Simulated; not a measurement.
# GeN (quartet): wB97M-V, B2PLYP over vertical spin and charge gaps, def2-QZVPP

Aim: run GeN (quartet) with these functionals over vertical spin and charge gaps, and hold them against the top wave-function level at the same points.

Program: an electronic-structure code, Gaussian basis. Level of theory: def2-QZVPP, all electrons in the functionals, frozen cores in the correlation of double hybrids and RPA. These are calculated values, not measurements.

Plan: wB97M-V, B2PLYP, at charge 0, quartet; charge 0, doublet; charge 0, sextet; charge 1, triplet; charge 1, quintet.

10 further runs of the same task are left out: 10 set aside as unsound or not needed.

## (1) The geometry

The geometry is a PBE0/def2-TZVP stationary point (not a proven minimum). No spin-orbit coupling is included. The filled d shell of Ge may be among the frozen orbitals whatever the setting's name suggests; the logs give the count.

2 atoms, charge 0, spin multiplicity 4.

Atoms are counted from 1 here; the program's logs count them from 0.

Bond lengths: Ge1–N2 2.003 Å.

No dispersion term is added; wB97M-V holds VV10 nonlocal correlation.

The geometry shown and the zero of energy belong to the point charge 0, quartet. The yardstick, RCCSD(T), and other wave-function levels (R restricted, U unrestricted, valence and pair active spaces) come from earlier runs.

## (2) wB97M-V, charge 0, quartet

in.yaml reads:

```yaml
crystal:
  periodic: [false, false, false]
  atoms:
    - {symbol: Ge, position_ang: [0.000000, 0.000000, 0.000000]}
    - {symbol: N, position_ang: [0.000000, 0.000000, 2.003100]}
basis:
  gaussian: {orbitals: "def2-QZVPP.json"}
magnetization: {spin_polarized: true, initial_magnetization: 3}
hamiltonian: {xc: {name: wB97M-V}}
output: {orbitals: {seedname: orbitals}}
```

The run is started by

```console
$ dft run in.yaml --threads 1 --pin off --events-out ev --progress --plain --max-ram 2393MiB
```

The log of the run:

```text
Functional definition: wB97M-V
  name "wB97M-V"
  cite "Mardirossian & Head-Gordon, J. Chem. Phys. 144, 214110 (2016) doi:10.1063/1.4952647"
  cite "Becke, J. Chem. Phys. 107, 8554 (1997) doi:10.1063/1.475007"
  cite "Vydrov & Van Voorhis, J. Chem. Phys. 133, 244103 (2010) doi:10.1063/1.3521275"
  # Of w^i u^j: cxij and so on, Table III.
  parameter omega = 0.3/bohr
  parameter cx = 0.15
  parameter cx01 = 1.007
  parameter cx10 = 0.259
  parameter css00 = 0.443
  parameter css04 = -1.437
  parameter css10 = -4.535
  parameter css20 = -3.390
  parameter css43 = 4.278
  parameter cos00 = 1.000
  parameter cos10 = 1.358
  parameter cos20 = 2.924
  parameter cos21 = -8.812
  parameter cos60 = -1.390
  parameter cos61 = 9.142
  parameter b = 6.0
  parameter c = 0.01
  gx(w, u) = 1 - cx + cx01*u + cx10*w
  gss(w, u) = css00 + css04*u^4 + css10*w + css20*w^2 + css43*w^4*u^3
  gos(w, u) = cos00 + cos10*w + (cos20 + cos21*u)*w^2 + (cos60 + cos61*u)*w^6
  exchange = spin_sum(e_x_unif_sr(omega)*gx(b97_w, b97_u_x)) + cx*exact_x_sr(omega) + exact_x_lr(omega)
  correlation = spin_sum(e_c_pw_mod_same_spin*gss(b97_w, b97_u_same))
      + integral(e_c_pw_mod_opposite_spin*gos(b97_w_opposite, b97_u_opposite)) + vv10(b, c)
707 factors; their error is unknown
121 factors; integrals over basis functions are off by at most 5.8e-5 eV
mean field evaluation 1: about -57997.5500 eV, gradient 2.4e1 eV
mean field evaluation 2: about -57994.6312 eV, gradient 3.5e1 eV
mean field evaluation 4: about -58000.2595 eV, gradient 8.4e-1 eV
mean field evaluation 8: about -58000.3558 eV, gradient 2.2e-1 eV
mean field evaluation 16: about -58000.3560 eV, gradient 4.4e-4 eV
mean field evaluation 32: about -58001.2235 eV, gradient 2.2e-3 eV
mean field evaluation 64: about -58000.8072 eV, gradient 1.6e0 eV
mean field -58001.22251512 eV, -2131.5056127901 hartree, gradient 7.2e-6 eV, S^2 3.763601; 5 other end points of the search recorded, 0 dependent functions left out
reference -58001.22254837 eV, -2131.5056140119 hartree; 21, 18 occupied and 125, 128 virtual orbitals, 707 factors
Total energy: -58001.22254837 eV, -2131.5056140119 hartree
```

Run time: 68 s. Hardware: 1 thread of Arm Neoverse V2, shared host; peak memory 0.48 GiB.

From the report: ⟨S²⟩ of the determinant 3.764 (pure quartet: 3.75).

## (3) wB97M-V, charge 0, doublet

Changes to in.yaml since step 2:

```diff
@@ -7,3 +7,3 @@
   gaussian: {orbitals: "def2-QZVPP.json"}
-magnetization: {spin_polarized: true, initial_magnetization: 3}
+magnetization: {spin_polarized: true, initial_magnetization: 1}
 hamiltonian: {xc: {name: wB97M-V}}
```

Launched as before.

The log of the run:

```text
Functional definition: wB97M-V
  name "wB97M-V"
  cite "Mardirossian & Head-Gordon, J. Chem. Phys. 144, 214110 (2016) doi:10.1063/1.4952647"
  cite "Becke, J. Chem. Phys. 107, 8554 (1997) doi:10.1063/1.475007"
  cite "Vydrov & Van Voorhis, J. Chem. Phys. 133, 244103 (2010) doi:10.1063/1.3521275"
  # Of w^i u^j: cxij and so on, Table III.
  parameter omega = 0.3/bohr
  parameter cx = 0.15
  parameter cx01 = 1.007
  parameter cx10 = 0.259
  parameter css00 = 0.443
  parameter css04 = -1.437
  parameter css10 = -4.535
  parameter css20 = -3.390
  parameter css43 = 4.278
  parameter cos00 = 1.000
  parameter cos10 = 1.358
  parameter cos20 = 2.924
  parameter cos21 = -8.812
  parameter cos60 = -1.390
  parameter cos61 = 9.142
  parameter b = 6.0
  parameter c = 0.01
  gx(w, u) = 1 - cx + cx01*u + cx10*w
  gss(w, u) = css00 + css04*u^4 + css10*w + css20*w^2 + css43*w^4*u^3
  gos(w, u) = cos00 + cos10*w + (cos20 + cos21*u)*w^2 + (cos60 + cos61*u)*w^6
  exchange = spin_sum(e_x_unif_sr(omega)*gx(b97_w, b97_u_x)) + cx*exact_x_sr(omega) + exact_x_lr(omega)
  correlation = spin_sum(e_c_pw_mod_same_spin*gss(b97_w, b97_u_same))
      + integral(e_c_pw_mod_opposite_spin*gos(b97_w_opposite, b97_u_opposite)) + vv10(b, c)
707 factors; their error is unknown
121 factors; integrals over basis functions are off by at most 5.8e-5 eV
mean field evaluation 1: about -57989.2328 eV, gradient 4.8e1 eV
mean field evaluation 2: about -57914.0690 eV, gradient 1.1e2 eV
mean field evaluation 4: about -58001.4278 eV, gradient 3.5e0 eV
mean field evaluation 8: about -58001.5589 eV, gradient 7.1e-1 eV
mean field evaluation 16: about -58001.8126 eV, gradient 1.2e-3 eV
mean field evaluation 32: about -58001.7289 eV, gradient 3.1e-3 eV
mean field evaluation 64: about -57999.9892 eV, gradient 6.9e-1 eV
mean field -58002.38284901 eV, -2131.5482542740 hartree, gradient 1.1e-5 eV, S^2 1.105789; 7 other end points of the search recorded, 0 dependent functions left out
reference -58002.38288305 eV, -2131.5482555250 hartree; 20, 19 occupied and 126, 127 virtual orbitals, 707 factors
Total energy: -58002.38288305 eV, -2131.5482555250 hartree
```

Wall time 88 s (1 thread of Arm Neoverse V2, shared host); peak memory 0.48 GiB.

From the report: ⟨S²⟩ of the determinant 1.106 (pure doublet: 0.75).

From charge 0, quartet: -112.0 kJ/mol.

## (4) wB97M-V, charge 0, sextet

Changes to in.yaml since step 3:

```diff
@@ -7,3 +7,3 @@
   gaussian: {orbitals: "def2-QZVPP.json"}
-magnetization: {spin_polarized: true, initial_magnetization: 1}
+magnetization: {spin_polarized: true, initial_magnetization: 5}
 hamiltonian: {xc: {name: wB97M-V}}
```

Launched as before.

The log of the run:

```text
Functional definition: wB97M-V
  name "wB97M-V"
  cite "Mardirossian & Head-Gordon, J. Chem. Phys. 144, 214110 (2016) doi:10.1063/1.4952647"
  cite "Becke, J. Chem. Phys. 107, 8554 (1997) doi:10.1063/1.475007"
  cite "Vydrov & Van Voorhis, J. Chem. Phys. 133, 244103 (2010) doi:10.1063/1.3521275"
  # Of w^i u^j: cxij and so on, Table III.
  parameter omega = 0.3/bohr
  parameter cx = 0.15
  parameter cx01 = 1.007
  parameter cx10 = 0.259
  parameter css00 = 0.443
  parameter css04 = -1.437
  parameter css10 = -4.535
  parameter css20 = -3.390
  parameter css43 = 4.278
  parameter cos00 = 1.000
  parameter cos10 = 1.358
  parameter cos20 = 2.924
  parameter cos21 = -8.812
  parameter cos60 = -1.390
  parameter cos61 = 9.142
  parameter b = 6.0
  parameter c = 0.01
  gx(w, u) = 1 - cx + cx01*u + cx10*w
  gss(w, u) = css00 + css04*u^4 + css10*w + css20*w^2 + css43*w^4*u^3
  gos(w, u) = cos00 + cos10*w + (cos20 + cos21*u)*w^2 + (cos60 + cos61*u)*w^6
  exchange = spin_sum(e_x_unif_sr(omega)*gx(b97_w, b97_u_x)) + cx*exact_x_sr(omega) + exact_x_lr(omega)
  correlation = spin_sum(e_c_pw_mod_same_spin*gss(b97_w, b97_u_same))
      + integral(e_c_pw_mod_opposite_spin*gos(b97_w_opposite, b97_u_opposite)) + vv10(b, c)
707 factors; their error is unknown
121 factors; integrals over basis functions are off by at most 5.8e-5 eV
mean field evaluation 1: about -57998.7471 eV, gradient 8.1e0 eV
mean field evaluation 2: about -57998.9093 eV, gradient 5.5e0 eV
mean field evaluation 4: about -57998.9547 eV, gradient 3.5e-1 eV
mean field evaluation 8: about -57999.0413 eV, gradient 4.6e-2 eV
mean field evaluation 16: about -57999.0414 eV, gradient 2.7e-5 eV
mean field -57999.04136943 eV, -2131.4254571643 hartree, gradient 2.7e-5 eV, S^2 8.761342; 0 other end points of the search recorded, 0 dependent functions left out
reference -57999.04140135 eV, -2131.4254583374 hartree; 22, 17 occupied and 124, 129 virtual orbitals, 707 factors
Total energy: -57999.04140135 eV, -2131.4254583374 hartree
```

Run time: 12 s. Hardware: 1 thread of Arm Neoverse V2, shared host; peak memory 0.35 GiB.

From the report: ⟨S²⟩ of the determinant 8.761 (pure sextet: 8.75).

From charge 0, quartet: +210.4 kJ/mol.

## (5) wB97M-V, charge 1, triplet

Changes to in.yaml since step 4:

```diff
@@ -7,3 +7,4 @@
   gaussian: {orbitals: "def2-QZVPP.json"}
-magnetization: {spin_polarized: true, initial_magnetization: 5}
+total_charge: 1
+magnetization: {spin_polarized: true, initial_magnetization: 2}
 hamiltonian: {xc: {name: wB97M-V}}
```

Same command.

The log of the run:

```text
Functional definition: wB97M-V
  name "wB97M-V"
  cite "Mardirossian & Head-Gordon, J. Chem. Phys. 144, 214110 (2016) doi:10.1063/1.4952647"
  cite "Becke, J. Chem. Phys. 107, 8554 (1997) doi:10.1063/1.475007"
  cite "Vydrov & Van Voorhis, J. Chem. Phys. 133, 244103 (2010) doi:10.1063/1.3521275"
  # Of w^i u^j: cxij and so on, Table III.
  parameter omega = 0.3/bohr
  parameter cx = 0.15
  parameter cx01 = 1.007
  parameter cx10 = 0.259
  parameter css00 = 0.443
  parameter css04 = -1.437
  parameter css10 = -4.535
  parameter css20 = -3.390
  parameter css43 = 4.278
  parameter cos00 = 1.000
  parameter cos10 = 1.358
  parameter cos20 = 2.924
  parameter cos21 = -8.812
  parameter cos60 = -1.390
  parameter cos61 = 9.142
  parameter b = 6.0
  parameter c = 0.01
  gx(w, u) = 1 - cx + cx01*u + cx10*w
  gss(w, u) = css00 + css04*u^4 + css10*w + css20*w^2 + css43*w^4*u^3
  gos(w, u) = cos00 + cos10*w + (cos20 + cos21*u)*w^2 + (cos60 + cos61*u)*w^6
  exchange = spin_sum(e_x_unif_sr(omega)*gx(b97_w, b97_u_x)) + cx*exact_x_sr(omega) + exact_x_lr(omega)
  correlation = spin_sum(e_c_pw_mod_same_spin*gss(b97_w, b97_u_same))
      + integral(e_c_pw_mod_opposite_spin*gos(b97_w_opposite, b97_u_opposite)) + vv10(b, c)
707 factors; their error is unknown
121 factors; integrals over basis functions are off by at most 5.8e-5 eV
mean field evaluation 1: about -57974.6627 eV, gradient 5.9e1 eV
mean field evaluation 2: about -57894.1291 eV, gradient 1.1e2 eV
mean field evaluation 4: about -57992.6921 eV, gradient 7.3e0 eV
mean field evaluation 8: about -57993.0385 eV, gradient 4.4e-1 eV
mean field evaluation 16: about -57993.1558 eV, gradient 4.7e-3 eV
mean field evaluation 32: about -57993.8314 eV, gradient 1.1e-1 eV
mean field -57993.83092935 eV, -2131.2339770233 hartree, gradient 6.6e-6 eV, S^2 2.012390; 2 other end points of the search recorded, 0 dependent functions left out
reference -57993.83096682 eV, -2131.2339784002 hartree; 20, 18 occupied and 126, 128 virtual orbitals, 707 factors
Total energy: -57993.83096682 eV, -2131.2339784002 hartree
```

Wall time 48 s (1 thread of Arm Neoverse V2, shared host); peak memory 0.48 GiB.

From the report: ⟨S²⟩ of the determinant 2.012 (pure triplet: 2.00).

From charge 0, quartet: +713.2 kJ/mol.

## (6) wB97M-V, charge 1, quintet

Changes to in.yaml since step 5:

```diff
@@ -8,3 +8,3 @@
 total_charge: 1
-magnetization: {spin_polarized: true, initial_magnetization: 2}
+magnetization: {spin_polarized: true, initial_magnetization: 4}
 hamiltonian: {xc: {name: wB97M-V}}
```

The command is unchanged.

The log of the run:

```text
Functional definition: wB97M-V
  name "wB97M-V"
  cite "Mardirossian & Head-Gordon, J. Chem. Phys. 144, 214110 (2016) doi:10.1063/1.4952647"
  cite "Becke, J. Chem. Phys. 107, 8554 (1997) doi:10.1063/1.475007"
  cite "Vydrov & Van Voorhis, J. Chem. Phys. 133, 244103 (2010) doi:10.1063/1.3521275"
  # Of w^i u^j: cxij and so on, Table III.
  parameter omega = 0.3/bohr
  parameter cx = 0.15
  parameter cx01 = 1.007
  parameter cx10 = 0.259
  parameter css00 = 0.443
  parameter css04 = -1.437
  parameter css10 = -4.535
  parameter css20 = -3.390
  parameter css43 = 4.278
  parameter cos00 = 1.000
  parameter cos10 = 1.358
  parameter cos20 = 2.924
  parameter cos21 = -8.812
  parameter cos60 = -1.390
  parameter cos61 = 9.142
  parameter b = 6.0
  parameter c = 0.01
  gx(w, u) = 1 - cx + cx01*u + cx10*w
  gss(w, u) = css00 + css04*u^4 + css10*w + css20*w^2 + css43*w^4*u^3
  gos(w, u) = cos00 + cos10*w + (cos20 + cos21*u)*w^2 + (cos60 + cos61*u)*w^6
  exchange = spin_sum(e_x_unif_sr(omega)*gx(b97_w, b97_u_x)) + cx*exact_x_sr(omega) + exact_x_lr(omega)
  correlation = spin_sum(e_c_pw_mod_same_spin*gss(b97_w, b97_u_same))
      + integral(e_c_pw_mod_opposite_spin*gos(b97_w_opposite, b97_u_opposite)) + vv10(b, c)
707 factors; their error is unknown
121 factors; integrals over basis functions are off by at most 5.8e-5 eV
mean field evaluation 1: about -57986.5262 eV, gradient 3.2e1 eV
mean field evaluation 2: about -57986.5374 eV, gradient 3.3e1 eV
mean field evaluation 4: about -57991.5781 eV, gradient 2.9e0 eV
mean field evaluation 8: about -57991.6314 eV, gradient 1.5e-1 eV
mean field evaluation 16: about -57991.7155 eV, gradient 3.5e-4 eV
mean field -57991.71547898 eV, -2131.1562356561 hartree, gradient 4.4e-5 eV, S^2 6.010076; 0 other end points of the search recorded, 0 dependent functions left out
reference -57991.71551539 eV, -2131.1562369942 hartree; 21, 17 occupied and 125, 129 virtual orbitals, 707 factors
Total energy: -57991.71551539 eV, -2131.1562369942 hartree
```

Wall time 15 s (1 thread of Arm Neoverse V2, shared host); peak memory 0.35 GiB.

From the report: ⟨S²⟩ of the determinant 6.010 (pure quintet: 6.00).

From charge 0, quartet: +917.3 kJ/mol.

(Part 1 of 2 ends here.)
